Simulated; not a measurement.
# CuCH3 (singlet): one geometry, many settings at distance Cu1–C2 = 3.041 Å, part 2 of 2

Gaussian basis; the settings change from run to run. Earlier steps stand in the parts before.

## 7. MRCISD+Q(14,8)/STO-3G

File in.yaml:

```yaml
crystal:
  periodic: [false, false, false]
  atoms:
    - {symbol: Cu, position_ang: [-0.595282, 0.004593, 0.003655]}
    - {symbol: C, position_ang: [2.445570, -0.018870, -0.015016]}
    - {symbol: H, position_ang: [2.788128, -1.055014, -0.012026]}
    - {symbol: H, position_ang: [2.805571, 0.499556, 0.875256]}
    - {symbol: H, position_ang: [2.794512, 0.490735, -0.914734]}
basis:
  gaussian: {orbitals: STO-3G}
correlation: {method: fic_mrcisd_q, electrons: valence, active_space: {window: {electrons: 14, orbitals: 8}}}
```

The run is started by

```sh
$ dft run in.yaml --threads 1 --pin off --events-out ev --progress --plain --max-ram 2393MiB
```

Log:

```text
Functional definition: HF
  name "HF"
  cite "Fock, Z. Phys. 61, 126 (1930) doi:10.1007/BF01340294"
  parent pbe
  exchange = exact_x
  correlation = 0
253 factors; integrals over basis functions are off by at most 1.4e-4 eV
mean field evaluation 1: about -44838.2312 eV, gradient 2.3e1 eV
mean field evaluation 2: about -44841.5738 eV, gradient 2.4e1 eV
mean field evaluation 4: about -45074.2469 eV, gradient 8.0e1 eV
mean field evaluation 8: about -45085.4250 eV, gradient 5.9e1 eV
mean field evaluation 16: about -45152.5398 eV, gradient 9.7e-3 eV
mean field evaluation 32: about -45152.1670 eV, gradient 1.7e0 eV
mean field evaluation 64: about -45152.3623 eV, gradient 6.7e-1 eV
mean field evaluation 96: about -45152.5398 eV, gradient 1.9e-2 eV
mean field evaluation 128: about -45152.5369 eV, gradient 1.5e-1 eV
mean field evaluation 160: about -45129.6461 eV, gradient 3.4e1 eV
mean field evaluation 192: about -45084.2915 eV, gradient 6.7e1 eV
mean field -45152.53985932 eV, -1659.3252343393 hartree, gradient 3.0e-6 eV, S^2 0.000000; 11 other end points of the search recorded, 0 dependent functions left out; unrestricted orbitals would lower it
reference -45152.53985932 eV, -1659.3252343393 hartree; 19, 19 occupied and 7, 7 virtual orbitals, 253 factors
state -45154.93136606 eV, -1659.4131205909 hartree
contracted CI cycle   1: correlation 0.00000000 eV, 0.0000000000 hartree, residual 1.36e1 eV
contracted CI cycle   2: correlation -3.43854454 eV, -0.1263641811 hartree, residual 3.72e0 eV
contracted CI cycle   3: correlation -3.82534370 eV, -0.1405787881 hartree, residual 1.51e0 eV
contracted CI cycle   4: correlation -3.86985493 eV, -0.1422145456 hartree, residual 5.76e-1 eV
contracted CI cycle   5: correlation -3.87476288 eV, -0.1423949095 hartree, residual 1.66e-1 eV
contracted CI cycle   6: correlation -3.87535225 eV, -0.1424165683 hartree, residual 7.28e-2 eV
contracted CI cycle   7: correlation -3.87546947 eV, -0.1424208760 hartree, residual 3.25e-2 eV
contracted CI cycle   8: correlation -3.87550236 eV, -0.1424220849 hartree, residual 2.43e-2 eV
contracted CI cycle   9: correlation -3.87551959 eV, -0.1424227180 hartree, residual 1.37e-2 eV
contracted CI cycle  10: correlation -3.87552411 eV, -0.1424228843 hartree, residual 6.86e-3 eV
contracted CI cycle  11: correlation -3.87552490 eV, -0.1424229133 hartree, residual 2.87e-3 eV
contracted CI cycle  12: correlation -3.87552506 eV, -0.1424229190 hartree, residual 1.38e-3 eV
contracted CI cycle   1: correlation 0.00000000 eV, 0.0000000000 hartree, residual 1.36e1 eV
contracted CI cycle   2: correlation -3.43854458 eV, -0.1263641827 hartree, residual 3.72e0 eV
contracted CI cycle   3: correlation -3.82534374 eV, -0.1405787894 hartree, residual 1.51e0 eV
contracted CI cycle   4: correlation -3.86985497 eV, -0.1422145471 hartree, residual 5.76e-1 eV
contracted CI cycle   5: correlation -3.87476293 eV, -0.1423949112 hartree, residual 1.66e-1 eV
contracted CI cycle   6: correlation -3.87535230 eV, -0.1424165701 hartree, residual 7.28e-2 eV
contracted CI cycle   7: correlation -3.87546951 eV, -0.1424208778 hartree, residual 3.25e-2 eV
contracted CI cycle   8: correlation -3.87550241 eV, -0.1424220867 hartree, residual 2.43e-2 eV
contracted CI cycle   9: correlation -3.87551964 eV, -0.1424227197 hartree, residual 1.37e-2 eV
contracted CI cycle  10: correlation -3.87552416 eV, -0.1424228860 hartree, residual 6.86e-3 eV
contracted CI cycle  11: correlation -3.87552495 eV, -0.1424229150 hartree, residual 2.87e-3 eV
contracted CI cycle  12: correlation -3.87552511 eV, -0.1424229207 hartree, residual 1.38e-3 eV
contracted CI cycle   1: correlation 0.00000000 eV, 0.0000000000 hartree, residual 1.36e1 eV
contracted CI cycle   2: correlation -3.43854460 eV, -0.1263641834 hartree, residual 3.72e0 eV
contracted CI cycle   3: correlation -3.82534376 eV, -0.1405787903 hartree, residual 1.51e0 eV
contracted CI cycle   4: correlation -3.86985501 eV, -0.1422145484 hartree, residual 5.76e-1 eV
contracted CI cycle   5: correlation -3.87476298 eV, -0.1423949131 hartree, residual 1.66e-1 eV
contracted CI cycle   6: correlation -3.87535235 eV, -0.1424165720 hartree, residual 7.28e-2 eV
contracted CI cycle   7: correlation -3.87546957 eV, -0.1424208797 hartree, residual 3.25e-2 eV
contracted CI cycle   8: correlation -3.87550246 eV, -0.1424220886 hartree, residual 2.43e-2 eV
contracted CI cycle   9: correlation -3.87551969 eV, -0.1424227217 hartree, residual 1.37e-2 eV
contracted CI cycle  10: correlation -3.87552421 eV, -0.1424228879 hartree, residual 6.86e-3 eV
contracted CI cycle  11: correlation -3.87552500 eV, -0.1424229169 hartree, residual 2.87e-3 eV
contracted CI cycle  12: correlation -3.87552516 eV, -0.1424229227 hartree, residual 1.38e-3 eV
contracted CI cycle   1: correlation 0.00000000 eV, 0.0000000000 hartree, residual 1.36e1 eV
contracted CI cycle   2: correlation -3.43854452 eV, -0.1263641804 hartree, residual 3.72e0 eV
contracted CI cycle   3: correlation -3.82534368 eV, -0.1405787872 hartree, residual 1.51e0 eV
contracted CI cycle   4: correlation -3.86985489 eV, -0.1422145443 hartree, residual 5.76e-1 eV
contracted CI cycle   5: correlation -3.87476283 eV, -0.1423949077 hartree, residual 1.66e-1 eV
contracted CI cycle   6: correlation -3.87535220 eV, -0.1424165664 hartree, residual 7.28e-2 eV
contracted CI cycle   7: correlation -3.87546942 eV, -0.1424208741 hartree, residual 3.25e-2 eV
contracted CI cycle   8: correlation -3.87550231 eV, -0.1424220830 hartree, residual 2.43e-2 eV
contracted CI cycle   9: correlation -3.87551954 eV, -0.1424227161 hartree, residual 1.37e-2 eV
contracted CI cycle  10: correlation -3.87552406 eV, -0.1424228824 hartree, residual 6.86e-3 eV
contracted CI cycle  11: correlation -3.87552485 eV, -0.1424229113 hartree, residual 2.87e-3 eV
contracted CI cycle  12: correlation -3.87552501 eV, -0.1424229171 hartree, residual 1.38e-3 eV
state -45154.93136606 eV, -1659.4131205909 hartree; corrected -45159.43342206 eV, -1659.5785680974 hartree
state -45152.97473942 eV, -1659.3412158881 hartree
contracted CI cycle   1: correlation 0.00000000 eV, 0.0000000000 hartree, residual 1.39e1 eV
contracted CI cycle   2: correlation -3.32699500 eV, -0.1222648112 hartree, residual 4.95e0 eV
contracted CI cycle   3: correlation -3.89454794 eV, -0.1431219971 hartree, residual 2.85e0 eV
contracted CI cycle   4: correlation -4.09408268 eV, -0.1504547633 hartree, residual 2.08e0 eV
contracted CI cycle   5: correlation -4.25092868 eV, -0.1562187475 hartree, residual 1.97e0 eV
contracted CI cycle   6: correlation -4.35246250 eV, -0.1599500465 hartree, residual 1.51e0 eV
contracted CI cycle   7: correlation -4.40127987 eV, -0.1617440521 hartree, residual 9.62e-1 eV
contracted CI cycle   8: correlation -4.42929846 eV, -0.1627737162 hartree, residual 8.92e-1 eV
contracted CI cycle   9: correlation -4.45682066 eV, -0.1637851383 hartree, residual 1.03e0 eV
contracted CI cycle  10: correlation -4.48341358 eV, -0.1647624101 hartree, residual 7.42e-1 eV
contracted CI cycle  11: correlation -4.49221556 eV, -0.1650858768 hartree, residual 3.10e-1 eV
contracted CI cycle  12: correlation -4.49379643 eV, -0.1651439728 hartree, residual 1.55e-1 eV
contracted CI cycle  13: correlation -4.49413434 eV, -0.1651563907 hartree, residual 5.66e-2 eV
contracted CI cycle  14: correlation -4.49419788 eV, -0.1651587260 hartree, residual 3.78e-2 eV
contracted CI cycle  15: correlation -4.49422771 eV, -0.1651598220 hartree, residual 2.90e-2 eV
contracted CI cycle  16: correlation -4.49424752 eV, -0.1651605499 hartree, residual 2.27e-2 eV
contracted CI cycle  17: correlation -4.49425918 eV, -0.1651609784 hartree, residual 1.35e-2 eV
contracted CI cycle  18: correlation -4.49426359 eV, -0.1651611405 hartree, residual 1.04e-2 eV
contracted CI cycle  19: correlation -4.49426616 eV, -0.1651612350 hartree, residual 8.37e-3 eV
contracted CI cycle  20: correlation -4.49426789 eV, -0.1651612987 hartree, residual 6.88e-3 eV
contracted CI cycle  21: correlation -4.49426878 eV, -0.1651613314 hartree, residual 3.96e-3 eV
contracted CI cycle  22: correlation -4.49426909 eV, -0.1651613427 hartree, residual 2.69e-3 eV
contracted CI cycle  23: correlation -4.49426924 eV, -0.1651613484 hartree, residual 1.81e-3 eV
contracted CI cycle  24: correlation -4.49426932 eV, -0.1651613510 hartree, residual 1.03e-3 eV
state -45152.97473942 eV, -1659.3412158881 hartree; corrected -45159.05177492 eV, -1659.5645428236 hartree
state -45154.93136606 eV, -1659.4131205909 hartree; corrected -45159.43342206 eV, -1659.5785680974 hartree
state -45152.88067553 eV, -1659.3377591040 hartree
contracted CI cycle   1: correlation 0.00000000 eV, 0.0000000000 hartree, residual 1.46e1 eV
contracted CI cycle   2: correlation -3.46987613 eV, -0.1275155959 hartree, residual 4.34e0 eV
contracted CI cycle   3: correlation -4.01719520 eV, -0.1476292006 hartree, residual 2.73e0 eV
contracted CI cycle   4: correlation -4.22745509 eV, -0.1553561091 hartree, residual 2.22e0 eV
contracted CI cycle   5: correlation -4.39392412 eV, -0.1614737330 hartree, residual 2.07e0 eV
contracted CI cycle   6: correlation -4.50748737 eV, -0.1656471056 hartree, residual 1.31e0 eV
contracted CI cycle   7: correlation -4.53569459 eV, -0.1666837017 hartree, residual 6.86e-1 eV
contracted CI cycle   8: correlation -4.54611141 eV, -0.1670665129 hartree, residual 6.69e-1 eV
contracted CI cycle   9: correlation -4.56198128 eV, -0.1676497197 hartree, residual 7.70e-1 eV
contracted CI cycle  10: correlation -4.58105994 eV, -0.1683508477 hartree, residual 6.87e-1 eV
contracted CI cycle  11: correlation -4.59018540 eV, -0.1686862023 hartree, residual 3.34e-1 eV
contracted CI cycle  12: correlation -4.59219628 eV, -0.1687601005 hartree, residual 1.57e-1 eV
contracted CI cycle  13: correlation -4.59261452 eV, -0.1687754705 hartree, residual 7.84e-2 eV
contracted CI cycle  14: correlation -4.59276156 eV, -0.1687808743 hartree, residual 5.39e-2 eV
contracted CI cycle  15: correlation -4.59283199 eV, -0.1687834624 hartree, residual 3.64e-2 eV
contracted CI cycle  16: correlation -4.59286002 eV, -0.1687844924 hartree, residual 2.16e-2 eV
contracted CI cycle  17: correlation -4.59287044 eV, -0.1687848755 hartree, residual 1.48e-2 eV
contracted CI cycle  18: correlation -4.59287628 eV, -0.1687850901 hartree, residual 1.22e-2 eV
contracted CI cycle  19: correlation -4.59287990 eV, -0.1687852232 hartree, residual 9.52e-3 eV
contracted CI cycle  20: correlation -4.59288266 eV, -0.1687853248 hartree, residual 8.78e-3 eV
contracted CI cycle  21: correlation -4.59288470 eV, -0.1687853996 hartree, residual 7.36e-3 eV
contracted CI cycle  22: correlation -4.59288632 eV, -0.1687854590 hartree, residual 6.95e-3 eV
contracted CI cycle  23: correlation -4.59288784 eV, -0.1687855148 hartree, residual 5.99e-3 eV
contracted CI cycle  24: correlation -4.59288873 eV, -0.1687855478 hartree, residual 4.12e-3 eV
contracted CI cycle  25: correlation -4.59288923 eV, -0.1687855660 hartree, residual 3.68e-3 eV
contracted CI cycle  26: correlation -4.59288957 eV, -0.1687855786 hartree, residual 2.70e-3 eV
contracted CI cycle  27: correlation -4.59288976 eV, -0.1687855856 hartree, residual 2.33e-3 eV
contracted CI cycle  28: correlation -4.59288997 eV, -0.1687855932 hartree, residual 2.78e-3 eV
contracted CI cycle  29: correlation -4.59289024 eV, -0.1687856033 hartree, residual 2.81e-3 eV
contracted CI cycle  30: correlation -4.59289044 eV, -0.1687856106 hartree, residual 2.05e-3 eV
contracted CI cycle  31: correlation -4.59289056 eV, -0.1687856148 hartree, residual 1.87e-3 eV
contracted CI cycle  32: correlation -4.59289068 eV, -0.1687856192 hartree, residual 2.12e-3 eV
contracted CI cycle  33: correlation -4.59289083 eV, -0.1687856248 hartree, residual 2.29e-3 eV
contracted CI cycle  34: correlation -4.59289109 eV, -0.1687856343 hartree, residual 3.20e-3 eV
contracted CI cycle  35: correlation -4.59289142 eV, -0.1687856464 hartree, residual 2.99e-3 eV
contracted CI cycle  36: correlation -4.59289163 eV, -0.1687856543 hartree, residual 2.14e-3 eV
contracted CI cycle  37: correlation -4.59289175 eV, -0.1687856587 hartree, residual 1.80e-3 eV
contracted CI cycle  38: correlation -4.59289184 eV, -0.1687856620 hartree, residual 1.49e-3 eV
contracted CI cycle  39: correlation -4.59289190 eV, -0.1687856642 hartree, residual 1.17e-3 eV
contracted CI cycle  40: correlation -4.59289193 eV, -0.1687856653 hartree, residual 6.99e-4 eV
state -45152.88067553 eV, -1659.3377591040 hartree; corrected -45159.00145820 eV, -1659.5626937181 hartree
state -45154.93136606 eV, -1659.4131205909 hartree; corrected -45159.43342206 eV, -1659.5785680974 hartree
2 active orbitals were swapped for others, from the solution at -45152.97473643 eV, -1659.3412157783 hartree to that at -45154.90322023 eV, -1659.4120862509 hartree; typed "places" are swapped only where nearly empty or full, and so, without "given_window_search", are "orbital_numbers", "shells" and a window whose orbitals a file names under [Active]
WARN: 4 active orbitals are nearly empty or full. The corrections depend on them more than the energy does, and are more stable in an active space without them
Total energy: -45159.43342206 eV, -1659.5785680974 hartree
```

Wall time 16 s (1 thread of Arm Neoverse V1, shared host); peak memory 0.27 GiB.

From the report: 64 determinants; active occupations 2.00, 2.00, 2.00, 2.00, 1.55, 1.55, 1.45, 1.45. The report marks this result as in doubt.

## 8. The runs in one table

 † marks a result that the program doubts.

```tsv
level	correlated	functions	energy (eV)	time
CCSD(T) on RHF/def2-SVP	valence	60	-45680.3760	1.7 s
CCSD/def2-SVP (on B3LYP orbitals) †	valence	60	-45679.6025	3.9 s
CCSD(T) on RHF/STO-3G †	valence	26	-45159.2102	0.3 s
CCSD(T) on RHF/def2-mTZVP	outside noble gas	61	-45685.1750	3.5 s
HF/def2-SVP (beside a point charge)		60	-45666.7984	7.5 s
MRCISD+Q(14,8)/STO-3G †	valence	26	-45159.4334	16 s
```

## 9. Results

What follows sums up all 2 parts.

| quantity | value |
| --- | --- |
| runs | 6 |
| quickest | CCSD(T) on RHF/STO-3G †, 0.3 s |
| slowest | MRCISD+Q(14,8)/STO-3G †, 16 s |

What this shows: Total energies in different bases, with other cores or another treatment of relativity can't be set against each other. MRCISD+Q(14,8)/STO-3G † took 52 times as long as CCSD(T) on RHF/STO-3G †; the jobs differ in more than the method.
